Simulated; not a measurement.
**AgPt3: from the listed structure to its properties**

This session takes AgPt3 and sets out to find the equilibrium cell, compute bands, density of states and charges and compare with the cell as listed.

Computed with an electronic-structure code (DFT r2SCAN, scalar-relativistic, plane waves, PAW, unless a step's input says otherwise).

## 1. The system as given

Symmetry: Pm-3m, No. 221, cubic system. The conventional cell has a = 3.900 Å, b = 3.900 Å, c = 3.900 Å, α = 90.00°, β = 90.00°, γ = 90.00°. Ag (site symmetry m-3m) has 12 Pt at 2.76 Å in its first shell of neighbours. Around Pt (site symmetry 4/mmm) lie 4 Ag at 2.76 Å and 8 Pt at 2.76 Å.

Coordinates:

```
CELL_PARAMETERS angstrom
3.90000 0.00000 0.00000
0.00000 3.90000 0.00000
0.00000 0.00000 3.90000
ATOMIC_POSITIONS crystal
Ag 0.00000 0.00000 0.00000
Pt 0.00000 0.50000 0.50000
Pt 0.50000 0.00000 0.50000
Pt 0.50000 0.50000 0.00000
```

Source of the structure: the Crystallography Open Database.

## 2. A first look at the start

input.yaml reads:

```yaml
crystal:
  lattice:
    - [3.9, 0.0, 0.0]
    - [0.0, 3.9, 0.0]
    - [0.0, 0.0, 3.9]
  atoms:
    - { symbol: Ag, position: [0.0, 0.0, 0.0] }
    - { symbol: Pt, position: [0.0, 0.5, 0.5] }
    - { symbol: Pt, position: [0.5, 0.0, 0.5] }
    - { symbol: Pt, position: [0.5, 0.5, 0.0] }
basis:
  ecutwfc: 500
kpoints:
  mp_grid: { grid: [6, 6, 6] }
hamiltonian:
  xc: r2scan
scf:
  occupations: { method: gaussian, width: 0.1 }
output:
  forces: true
  stress: true
  eigenvalues: true
```

The run is started by

```bash
> dft run input.yaml --threads 1 --pin off --max-ram 2560MiB --backend cpu --events-out ev --progress --plain --runs-dir out
```

The log of the run, cut to the lines that bear on the results:

```text
Warning: RAYON_NUM_THREADS=1 ignored (pool sized by the plan → 1); use --threads N
[...]
Pseudopotentials: kind: paw
Pseudopotential: Ag, paw, valence charge 19, recommended cutoff 500 eV (meta_gga), Ag.paw
Pseudopotential: Pt, paw, valence charge 18, recommended cutoff 500 eV (meta_gga), Pt.paw
Functional definition: r2SCAN
[...]
Crystal: 4 atoms, lattice volume = 59.319 Å³
Basis set: ecut = 500 eV, 1503 PW (Γ), exchange–correlation on 120×120×120 points (64 copies of the dense FFT grid, shifted against one another)
Bands: 44, of which v1, the nominal top of the filled ones, is band 37 counted from 1 (36 counted from 0)
Symmetry: 48 space group operations
[...]
SCF converged after 7 iterations
Free energy (F): -45214.117866 eV
[...]
E sigma→0 (E₀):  -45214.108645 eV
Entropy (-TS):   -0.018442 eV (-4.610 meV/atom)
Fermi energy:    22.676627 eV
[...]
--- Forces (eV/Å), atoms counted from 1 ---
  atom   1  Ag    -0.00000000     0.00000000    -0.00000000
  atom   2  Pt     0.00000000     0.00000000     0.00000000
  atom   3  Pt     0.00000000    -0.00000000     0.00000000
  atom   4  Pt     0.00000000     0.00000000    -0.00000000
[...]
--- Stress (GPa, compression-positive) ---
       13.432868       0.000000       0.000000
       -0.000000      13.432868       0.000000
       -0.000000       0.000000      13.432868
  P = ⅓ Tr σ = 13.4329 GPa (134.329 kbar)
--- Band table (eV; the first three rows and the last of 20) ---
[...]
```

Run time: 7.9 s. Hardware: 1 thread of Arm Neoverse V1, shared host; peak memory 0.46 GiB.

Read-out: pressure 13.4 GPa, largest force 0.00 eV/Å, gap on this mesh none (metal). Stress or forces are large, so a loose relaxation on a coarse mesh comes first.

(Part 1 of 4 ends here.)
